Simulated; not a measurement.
# CoO: under pressure

The task, for CoO: follow cell and modes under pressure.

Program: an electronic-structure code. Level of theory: DFT PBE+U, scalar-relativistic, plane waves, PAW. These are calculated values, not measurements.

3 further runs of the same task are left out: 3 set aside as unsound or not needed.

## Step 1: Starting point

The structure is trigonal, space group R-3m (No. 166). The conventional cell has a = 3.074 Å, b = 3.074 Å, c = 7.420 Å, α = 90.00°, β = 90.00°, γ = 120.00°. Co (site symmetry -3m) has 6 O at 2.16 Å as nearest neighbours. O (site symmetry -3m) is surrounded by 6 Co at 2.16 Å.

As a file:

```
Co O
1.0
     1.53691    0.88734    2.47343
    -1.53691    0.88734    2.47343
     0.00000   -1.77468    2.47343
Co O
1 1
Direct
  0.00000 0.00000 0.00000
  0.50000 0.50000 0.50000
```

It goes back to an entry of the Materials Project, which need not be the stable form.

It is the result of an earlier relaxation at this level (volume 10.12 Å³/atom; gap on the mesh: 1.17 eV, site moments up to 2.6 μB).

## Step 2: Relaxing at 2 GPa

What is minimised here is the enthalpy; the energy can go up as the cell is squeezed.

input.yaml

```yaml
crystal:
  lattice:
    - [1.5369143794, 0.8873379307, 2.4734269507]
    - [-1.5369143794, 0.8873379307, 2.4734269507]
    - [0.0, -1.7746758614, 2.4734269507]
  atoms:
    - { symbol: Co, position: [0.0, 0.0, 0.0], spin: 2.88 }
    - { symbol: O, position: [0.5, 0.5, 0.5], spin: 0.24 }
basis:
  ecutwfc: 420
kpoints:
  mp_grid: { grid: [12, 12, 12] }
hamiltonian:
  xc: pbe
  hubbard: { sites: [{ species: Co, l: d, u_eff: 3.32 }] }
scf:
  occupations: { method: gaussian, width: 0.02 }
output:
  forces: true
  stress: true
  eigenvalues: true
  populations: true
magnetization:
  spin_polarized: true
relax:
  adjacent_minimum: "off"
  f_tol: 0.001
  max_steps: 60
  cell: { stress_tol: 0.02, p_target: 2.0 }
```

Launch:

```
$ dft run input.yaml --threads 1 --pin off --max-ram 3072MiB --backend cpu --events-out ev --progress --plain --runs-dir out
```

Output:

```text
Warning: RAYON_NUM_THREADS=1 ignored (pool sized by the plan → 1); use --threads N
Co: projections on atomic orbitals take those of the free atom [Ne] 3s2 3p6 3d7 4s2, of charge +0.00 (hamiltonian.pseudopotentials.projection_atoms); the dataset's partial waves leave at most 1.4e-6 of an orbital's norm unspanned inside its sphere
O: projections on atomic orbitals take those of the free atom [He] 2s2 2p4, of charge +0.00 (hamiltonian.pseudopotentials.projection_atoms); the dataset's partial waves leave at most 1.9e-8 of an orbital's norm unspanned inside its sphere
Engine: dft, x86_64-unknown-linux-gnu
Pseudopotentials: kind: paw
Pseudopotential: Co, paw, valence charge 17, recommended cutoff 420 eV (normal), Co.paw
Pseudopotential: O, paw, valence charge 6, recommended cutoff 420 eV (normal), O.paw
Functional definition: PBE
  parameter kappa = 0.804
  parameter beta = 0.06672455060314922
  exchange = pbe_x(kappa = kappa, mu = beta*pi^2/3)
  correlation = pbe_c(beta = beta)
Crystal: 2 atoms, lattice volume = 20.239 Å³
Basis set: ecut = 420 eV, 399 PW (Γ), exchange–correlation on 48×48×48 points (8 copies of the dense FFT grid, shifted against one another)
Bands: 18, of which v1, the nominal top of the filled ones, is band 12 counted from 1 (11 counted from 0)
Symmetry: 12 space group operations
Space group: R-3m (ITA 166), of the structure as read, at distance tolerance 2.7e-5 Å
Magnetic group: BNS 166.97 (UNI 1327), of the structure as read, at distance tolerance 2.7e-5 Å
k-points: 189 of 1728
Non-local potential: Co, projectors of the file, l = 0: 3, l = 1: 2, l = 2: 3, l = 3: 1
Non-local potential: O, projectors of the file, l = 0: 2, l = 1: 2, l = 2: 1
PAW form: soft (Blöchl's): semilocal exchange-correlation on the pseudo side does not see the compensation charge
PAW one-centre angular grid: Co, 590 points (default); XC on 64 Gauss nodes
PAW one-centre angular grid: O, 110 points (default); XC on 64 Gauss nodes
Initial density: superposition of atomic densities (chi_scale 0.1, normalization cell, long waves kept (reshape's long-wave potential 0.00 eV rms))
Starting moments: Σ|m| = 3.12 μB on 2 of 2 sites
Initial wavefunctions: pseudopotential atomic-orbital guess
Functional: x = pbe(κ = 0.804, μ = 0.2195149727645171), c = pbe(β = 0.06672455060314922)
SCF iter   1: F=—  HF=-5692.249191 eV  |F-HF|=—  |Δ(HF+E_count)|=         —  Δρ=3.62e-1 (↑1.19e-1 ↓3.62e-1)  dr2=3.38e1  dr2_m=4.04e0  M=1.539 μB ∫|m|=1.539 μB  β_m=0.30  ethr=3.10e-3  ⟨swp⟩=5.0  Hψ=29767  notcnv=0
preconditioner: auto → none  [metal: Δε(μ)=0.001 eV  Ē_g=15.950 eV  σ=0.020 eV  W_gap=0.02  n_scr=8 (ndim 8)  ℏωp=32.0 eV  f_vac=0.000  D(μ)=4.70/eV (n_scr^D=100)  sad-step TF]
SCF iter   2: F=—  HF=-5690.360935 eV  |F-HF|=—  |Δ(HF+E_count)|=    1.89e0  Δρ=1.30e-1 (↑5.75e-2 ↓1.30e-1)  dr2=2.39e0  dr2_m=7.62e-1  M=3.001 μB ∫|m|=3.008 μB  β_m=0.30  ethr=3.10e-3  ⟨swp⟩=3.0  Hψ=17984  notcnv=0  defer=499
SCF iter   3: F=—  HF=-5690.205418 eV  |F-HF|=—  |Δ(HF+E_count)|=   1.56e-1  Δρ=7.61e-2 (↑3.34e-2 ↓7.61e-2)  dr2=5.09e-1  dr2_m=3.66e-1  M=3.000 μB ∫|m|=3.006 μB  β_m=1.00  ethr=3.10e-3  ⟨swp⟩=2.2  Hψ=13694  notcnv=0  defer=474
SCF iter   4: F=—  HF=-5690.316300 eV  |F-HF|=—  |Δ(HF+E_count)|=   1.11e-1  Δρ=1.31e-2 (↑8.90e-3 ↓1.31e-2)  dr2=2.00e-2  dr2_m=4.48e-3  M=3.000 μB ∫|m|=3.010 μB  β_m=0.30  ethr=2.21e-3  ⟨swp⟩=2.4  Hψ=15629  notcnv=0  defer=484
SCF iter   5: F=—  HF=-5690.440313 eV  |F-HF|=—  |Δ(HF+E_count)|=   1.24e-1  Δρ=1.20e-2 (↑6.40e-3 ↓1.20e-2)  dr2=4.53e-2  dr2_m=2.99e-3  M=3.000 μB ∫|m|=3.014 μB  β_m=1.00  ethr=8.71e-5  ⟨swp⟩=2.8  Hψ=13213  notcnv=0  defer=482
SCF iter   6: F=—  HF=-5690.489351 eV  |F-HF|=—  |Δ(HF+E_count)|=   4.90e-2  Δρ=5.10e-3 (↑4.85e-3 ↓5.10e-3)  dr2=1.72e-2  dr2_m=9.44e-5  M=3.000 μB ∫|m|=3.016 μB  β_m=1.00  ethr=8.71e-5  ⟨swp⟩=2.4  Hψ=11370  notcnv=0  defer=482
SCF iter   7: F=—  HF=-5690.516437 eV  |F-HF|=—  |Δ(HF+E_count)|=   2.71e-2  Δρ=1.80e-3 (↑8.12e-4 ↓1.80e-3)  dr2=1.32e-4  dr2_m=2.69e-4  M=3.000 μB ∫|m|=3.016 μB  β_m=0.30  ethr=7.46e-5  ⟨swp⟩=2.2  Hψ=10636  notcnv=0  defer=480
SCF iter   8: F=—  HF=-5690.533025 eV  |F-HF|=—  |Δ(HF+E_count)|=   1.66e-2  Δρ=2.97e-3 (↑9.70e-4 ↓2.97e-3)  dr2=2.06e-3  dr2_m=2.53e-4  M=2.996 μB ∫|m|=3.012 μB  β_m=0.30  ethr=5.72e-7  ⟨swp⟩=2.0  Hψ=12669  notcnv=0  defer=480
SCF iter   9: F=—  HF=-5690.541981 eV  |F-HF|=—  |Δ(HF+E_count)|=   8.96e-3  Δρ=3.23e-3 (↑1.26e-3 ↓3.23e-3)  dr2=2.42e-3  dr2_m=2.97e-4  M=2.992 μB ∫|m|=3.008 μB  β_m=0.30  ethr=5.72e-7  ⟨swp⟩=2.0  Hψ=11539  notcnv=0  defer=478
Mixer restart at iter 9: flushing history
spin-set hold released at iteration 9 (site moments contracting): the magnetisation degrees of freedom join the quasi-Newton model from the next iteration; the mixer history was flushed
SCF iter  10: F=—  HF=-5693.198911 eV  |F-HF|=—  |Δ(HF+E_count)|=         —  Δρ=6.89e-2 (↑2.03e-3 ↓6.89e-2)  dr2=1.45e-1  dr2_m=2.23e-1  M=3.000 μB ∫|m|=3.006 μB  β_m=1.00  ethr=5.72e-7  ⟨swp⟩=2.0  Hψ=12488  notcnv=0  defer=478
Mixer restart at iter 10: flushing history
SCF iter  11: F=—  HF=-5691.419840 eV  |F-HF|=—  |Δ(HF+E_count)|=    1.78e0  Δρ=8.94e-3 (↑7.17e-3 ↓8.94e-3)  dr2=2.28e-2  dr2_m=2.38e-3  M=3.000 μB ∫|m|=3.008 μB  β_m=0.30  ethr=2.17e-4  ⟨swp⟩=3.0  Hψ=15068  notcnv=0  defer=478
SCF iter  12: F=—  HF=-5691.414017 eV  |F-HF|=—  |Δ(HF+E_count)|=   5.82e-3  Δρ=3.42e-3 (↑3.33e-3 ↓3.42e-3)  dr2=1.75e-3  dr2_m=1.29e-3  M=3.000 μB ∫|m|=3.008 μB  β_m=0.35  ethr=9.92e-5  ⟨swp⟩=2.4  Hψ=13925  notcnv=0  defer=613
SCF iter  13: F=—  HF=-5691.414790 eV  |F-HF|=—  |Δ(HF+E_count)|=   7.73e-4  Δρ=3.32e-3 (↑1.13e-3 ↓3.32e-3)  dr2=6.90e-4  dr2_m=8.31e-4  M=3.000 μB ∫|m|=3.008 μB  β_m=0.48  ethr=7.60e-6  ⟨swp⟩=2.1  Hψ=10589  notcnv=0  defer=614
Mixer restart at iter 13: flushing history
SCF iter  14: F=—  HF=-5689.840021 eV  |F-HF|=—  |Δ(HF+E_count)|=         —  Δρ=2.54e-3 (↑1.21e-3 ↓2.54e-3)  dr2=1.02e-3  dr2_m=2.79e-4  M=3.000 μB ∫|m|=3.006 μB  β_m=1.00  ethr=3.00e-6  ⟨swp⟩=2.3  Hψ=11087  notcnv=0  defer=614
Mixer restart at iter 14: flushing history
SCF iter  15: F=—  HF=-5691.419218 eV  |F-HF|=—  |Δ(HF+E_count)|=    1.58e0  Δρ=6.65e-3 (↑3.34e-3 ↓6.65e-3)  dr2=1.32e-2  dr2_m=5.74e-4  M=3.000 μB ∫|m|=3.007 μB  β_m=0.48  ethr=2.17e-4  ⟨swp⟩=2.0  Hψ=10173  notcnv=0  defer=613
SCF iter  16: F=—  HF=-5691.419260 eV  |F-HF|=—  |Δ(HF+E_count)|=   4.26e-5  Δρ=5.14e-3 (↑4.51e-3 ↓5.14e-3)  dr2=1.29e-2  dr2_m=1.82e-4  M=3.000 μB ∫|m|=3.007 μB  β_m=0.37  ethr=5.73e-5  ⟨swp⟩=3.7  Hψ=14739  notcnv=0  defer=614
SCF iter  17: F=—  HF=-5691.416311 eV  |F-HF|=—  |Δ(HF+E_count)|=   2.95e-3  Δρ=1.31e-3 (↑4.57e-4 ↓1.31e-3)  dr2=6.53e-5  dr2_m=1.25e-4  M=3.000 μB ∫|m|=3.007 μB  β_m=0.66  ethr=5.61e-5  ⟨swp⟩=2.2  Hψ=10259  notcnv=0  defer=614
SCF iter  18: F=—  HF=-5691.416584 eV  |F-HF|=—  |Δ(HF+E_count)|=   2.73e-4  Δρ=7.81e-4 (↑5.05e-4 ↓7.81e-4)  dr2=1.43e-4  dr2_m=1.76e-5  M=3.000 μB ∫|m|=3.007 μB  β_m=0.61  ethr=2.84e-7  ⟨swp⟩=2.0  Hψ=11071  notcnv=0  defer=614
SCF iter  19: F=—  HF=-5691.416605 eV  |F-HF|=—  |Δ(HF+E_count)|=   2.06e-5  Δρ=3.31e-4 (↑1.02e-4 ↓3.31e-4)  dr2=4.74e-6  dr2_m=7.87e-6  M=3.000 μB ∫|m|=3.008 μB  β_m=0.81  ethr=2.84e-7  ⟨swp⟩=2.0  Hψ=10954  notcnv=0  defer=614
SCF iter  20: F=—  HF=-5691.416620 eV  |F-HF|=—  |Δ(HF+E_count)|=         —  Δρ=5.28e-5 (↑2.61e-5 ↓5.28e-5)  dr2=2.61e-7  dr2_m=1.92e-7  M=3.000 μB ∫|m|=3.007 μB  β_m=1.00  ethr=2.06e-8  ⟨swp⟩=2.0  Hψ=10520  notcnv=0  defer=614
Mixer restart at iter 20: flushing history
SCF iter  21: F=—  HF=-5689.963586 eV  |F-HF|=—  |Δ(HF+E_count)|=         —  Δρ=2.37e-2 (↑4.68e-5 ↓2.37e-2)  dr2=7.94e-2  dr2_m=2.60e-2  M=3.000 μB ∫|m|=3.008 μB  ethr=2.17e-4  ⟨swp⟩=1.5  Hψ=7243  notcnv=0  defer=614
Mixer restart at iter 21: flushing history
SCF iter  22: F=—  HF=-5691.416620 eV  |F-HF|=—  |Δ(HF+E_count)|=         —  Δρ=4.43e-5 (↑2.27e-5 ↓4.43e-5)  dr2=3.23e-7  dr2_m=1.30e-7  M=3.000 μB ∫|m|=3.008 μB  β_m=0.81  ethr=1.13e-9  ⟨swp⟩=4.9  Hψ=27705  notcnv=0  defer=550
SCF iter  23: F=—  HF=-5691.416620 eV  |F-HF|=—  |Δ(HF+E_count)|=   2.55e-7  Δρ=5.16e-5 (↑5.16e-5 ↓4.51e-5)  dr2=9.99e-7  dr2_m=1.26e-8  M=3.000 μB ∫|m|=3.007 μB  β_m=0.62  ethr=1.13e-9  ⟨swp⟩=2.0  Hψ=14165  notcnv=0  defer=546
SCF iter  24: F=—  HF=-5691.416620 eV  |F-HF|=—  |Δ(HF+E_count)|=   2.53e-7  Δρ=2.50e-5 (↑3.65e-6 ↓2.50e-5)  dr2=1.27e-7  dr2_m=2.54e-8  M=3.000 μB ∫|m|=3.007 μB  β_m=0.60  ethr=1.13e-9  ⟨swp⟩=2.0  Hψ=10537  notcnv=0  defer=546
SCF iter  25: F=-5691.416620 eV  HF=-5691.416620 eV  |F-HF|=2.24e-8  |Δ(HF+E_count)|=   1.01e-9  Δρ=9.28e-6 (↑9.17e-6 ↓9.28e-6)  dr2=3.20e-8  dr2_m=3.46e-9  M=3.000 μB ∫|m|=3.007 μB  ethr=4.35e-10  ⟨swp⟩=7.2  Hψ=23674  notcnv=0
SCF 1 converged in 25 iterations: F = -5691.416620 eV  dr2 = 3.20e-8
relax step   1: F+E_penalty+E_count = -5691.41661978 eV  Δ(F+E_penalty+E_count) = +0.000e0 eV  max|allowed force component| = 3.366e-29 eV/Å  Δτ_max = 0.0000 Å  P = +0.002 GPa  Ω = 20.239 Å³  (25 SCF iters, dr2 threshold 1.00e-7 eV, accepted)
[... 12 lines left out ...]
relax step   2: F+E_penalty+E_count = -5691.41671430 eV  Δ(F+E_penalty+E_count) = -9.452e-5 eV  max|allowed force component| = 2.136e-29 eV/Å  Δτ_max = 0.0000 Å  P = +1.237 GPa  Ω = 20.099 Å³  energy of the carried Pulay correction = +6.302e-4 eV  (5 SCF iters, dr2 threshold 2.00e-7 eV, accepted)
[... 9 lines left out ...]
relax step   3: F+E_penalty+E_count = -5691.41623919 eV  Δ(F+E_penalty+E_count) = +4.751e-4 eV  max|allowed force component| = 7.363e-30 eV/Å  Δτ_max = 0.0000 Å  P = +2.011 GPa  Ω = 20.014 Å³  energy of the carried Pulay correction = +1.018e-3 eV  (5 SCF iters, dr2 threshold 2.00e-7 eV, accepted)
[... 12 lines left out ...]
relax step   4: F+E_penalty+E_count = -5691.41526506 eV  Δ(F+E_penalty+E_count) = +9.741e-4 eV  max|allowed force component| = 7.363e-30 eV/Å  Δτ_max = 0.0000 Å  P = +1.940 GPa  Ω = 20.014 Å³  stress off target by 6.30e-2 GPa  SCF on the basis re-selected at this cell (its energy is not comparable with the rows above)  (8 SCF iters)
[... 9 lines left out ...]
relax step   5: F+E_penalty+E_count = -5691.41521427 eV  Δ(F+E_penalty+E_count) = +5.078e-5 eV  max|allowed force component| = 1.972e-30 eV/Å  Δτ_max = 0.0000 Å  P = +2.000 GPa  Ω = 20.008 Å³  energy of the carried Pulay correction = +3.000e-5 eV  (4 SCF iters, dr2 threshold 9.91e-9 eV, accepted)
[... 8 lines left out ...]
relax step   6: F+E_penalty+E_count = -5691.41518582 eV  Δ(F+E_penalty+E_count) = +2.845e-5 eV  max|allowed force component| = 2.498e-30 eV/Å  Δτ_max = 0.0000 Å  P = +1.998 GPa  Ω = 20.008 Å³  stress off target by 2.29e-3 GPa  SCF on the basis re-selected at this cell (its energy is not comparable with the rows above)  (6 SCF iters)
basis re-selected at this cell: Δ(F+E_penalty+E_count) = +2.845e-5 eV, ΔP = -0.001 GPa vs the last step (what re-selecting the basis moved, of the pressure what is left beyond the Pulay correction that the steps carried, after the strain that the cell walked since its last selection, with what the two solves' SCF thresholds leave and, on support functions, any second-order correction that the steps lacked; it is no measure of the basis error at this ecutwfc). This SCF's stress stands 2.29e-3 GPa from its target on what of the cell is left free (relax.cell.stress_tol is 2.00e-2 GPa) and its largest allowed force component is 2.50e-30 eV/Å (relax.f_tol is 1.00e-3 eV/Å): within both
SCF converged after 6 iterations
Magnetization: 3.0000 μB (13.0000 up, 10.0000 down)
Absolute magnetization: 3.0055 μB (∫|ρ↑−ρ↓|, with the PAW one-centre terms)
Spin contamination: 0.0032 ħ² per cell (⟨S²⟩ above its minimum at these occupations)
Per-site moments (μB) at R_I (Å): [(2.6123924336837216, 0.8888579940552409), (0.22381452145238126, 0.8888579940552409)]
Free energy (F): -5691.415186 eV
Harris-Foulkes:  -5691.415186 eV  (|F-HF|=0.00e0)
Internal energy: -5691.415186 eV  (E = F + TS)
E sigma→0 (E₀):  -5691.415186 eV
Fermi energy:    13.388924 eV
--- Per-component energies (eV) ---
  E_band       = -330.821553
  E_kinetic    = 615.978503
  E_local      = -3483.751763  (includes V_loc(G=0)·N_el)
  E_nonlocal   = 514.491526
  E_hartree    = 1427.644943
  E_xc         = -228.434718
  E_vxc        = -293.492620  (∫ρ·V_xc dr)
  E_hubbard    = 0.498452  (on-site DFT+U / exact-exchange correction)
  E_vhub       = -11.078602  (the Hubbard potential's part of the band-sum identity)
  E_paw        = -1676.920242  (= ΣΔE_a)
  E_vpaw       = -528.260907  (= ΣTr[D̂ρ^β])
  E_aug_tail   = 0.002412  (compensation charges beyond the density's cutoff)
  E_ewald      = -2860.924300
  E_smearing   = -0.000000  (= −TS)
  E_closure    = 0.000000  (closes the sum)
  Σ components = -5691.415186   (vs F -5691.415186, Δ=0.00e0)
--- Forces (eV/Å), atoms counted from 1 ---
  atom   1  Co    -0.00000000     0.00000000    -0.00000000
  atom   2  O     -0.00000000     0.00000000     0.00000000
  max |Σ_I F_I| component: 3.42e-30 eV/Å
--- Stress (GPa, compression-positive) ---
        1.997714      -0.000000      -0.000000
       -0.000000       1.997714       0.000000
       -0.000000       0.000000       1.999586
  P = ⅓ Tr σ = 1.9983 GPa (19.983 kbar)
--- Band table (eV; the first three rows and the last of 378) ---
  k-point 0 ↑: bands = ["-83.9408", "-47.6928", "-46.9503", "-46.9503", "-6.4053", "7.4665", "8.0626", "8.0626", "8.6943", "8.6943", "10.5589", "10.5589", "10.5924", "13.9933", "29.7219", "30.8918", "30.8918", "30.9258"]
  k-point 1 ↑: bands = ["-83.9405", "-47.6933", "-46.9521", "-46.9505", "-6.3354", "7.4584", "7.9006", "7.9091", "8.5506", "8.6931", "10.2274", "10.7930", "10.7944", "14.5353", "28.2221", "30.6200", "30.6322", "31.5749"]
  k-point 2 ↑: bands = ["-83.9401", "-47.6948", "-46.9573", "-46.9513", "-6.1382", "7.2930", "7.5039", "7.6054", "8.0971", "8.7727", "9.8743", "11.2617", "11.3056", "15.6412", "26.2131", "29.6410", "29.6558", "31.9281"]
  k-point 188 ↓: bands = ["-80.6580", "-44.2067", "-43.9033", "-43.9033", "-4.7836", "6.2785", "9.2243", "9.2243", "11.0736", "11.0736", "15.2331", "16.8636", "16.8636", "18.4310", "23.3242", "26.5924", "26.5924", "33.8237"]
Occupation matrices written to <dir>
--- Relaxed structure (4 steps of the walk, 4 accepted, 2 SCFs on fresh bases) ---
  F+E_penalty+E_count = -5691.41518582 eV   max|allowed force component| = 2.498e-30 eV/Å   (the final SCF, on the basis selected at the relaxed cell)
  cell:  # Å, volume = 20.0075 Å³
    - [1.5310580869822699, 0.8839567986641671, 2.4638797315386696]
    - [-1.5310580869822699, 0.8839567986641671, 2.4638797315386696]
    - [-1.2556029996540314e-34, -1.7679135973283342, 2.4638797315386696]
  atoms:
    - { symbol: Co, position: [-3.4438420710047116e-35, -3.507068885047638e-35, -3.4259984212351163e-35] }
    - { symbol: O, position: [0.5, 0.5, 0.5] }
--- Löwdin populations: 2 sites ---
  site symbol       q [e]    m [muB]
     0     Co     15.7997     2.7098
     1      O      7.0718     0.2848
  spilling = 0.005588 (of n_electrons = 23.000000)
```

Run time: 78 s. Hardware: 1 thread of AMD EPYC 7R43 (Zen 3), shared host; peak memory 0.53 GiB.

Relaxation path:

```
step  E - E(step 1) (eV/cell)  largest force component (eV/Å)  pressure (GPa)  volume (Å³)
   1                   0.0000                          0.0000            0.00        20.24
   2                  -0.0001                          0.0000            1.24        20.10
   3                   0.0004                          0.0000            2.01        20.01
   4                   0.0014                          0.0000            1.94        20.01
   5                   0.0014                          0.0000            2.00        20.01
   6                   0.0014                          0.0000            2.00        20.01
```

Step 1 is the start. Steps 4, 6 each repeat the geometry before them on a plane-wave basis chosen anew, so the energy can jump there without any move.

Lengths and angles in the start's conventional setting:

«Before» is this run's own start.

|  | before | after | change |
| --- | --- | --- | --- |
| a (Å) | 3.074 | 3.062 | -0.4 % |
| b (Å) | 3.074 | 3.062 | -0.4 % |
| c (Å) | 7.420 | 7.392 | -0.4 % |
| volume (Å³/atom) | 10.12 | 10.00 | -1.1 % |
| shortest distance (Å) | 2.163 | 2.155 | -0.4 % |
| space group (0.01 Å) | R-3m | R-3m | same |

Forces and stress were held to the start's 12 operations: a distortion of lower symmetry was not tested.

Per atom:

| atom | moment in the atom's sphere (μB) | Löwdin electrons |
| --- | --- | --- |
| Co1 | 2.61 | 15.80 |
| O2 | 0.22 | 7.07 |

(Continued in part 2 of 4.)
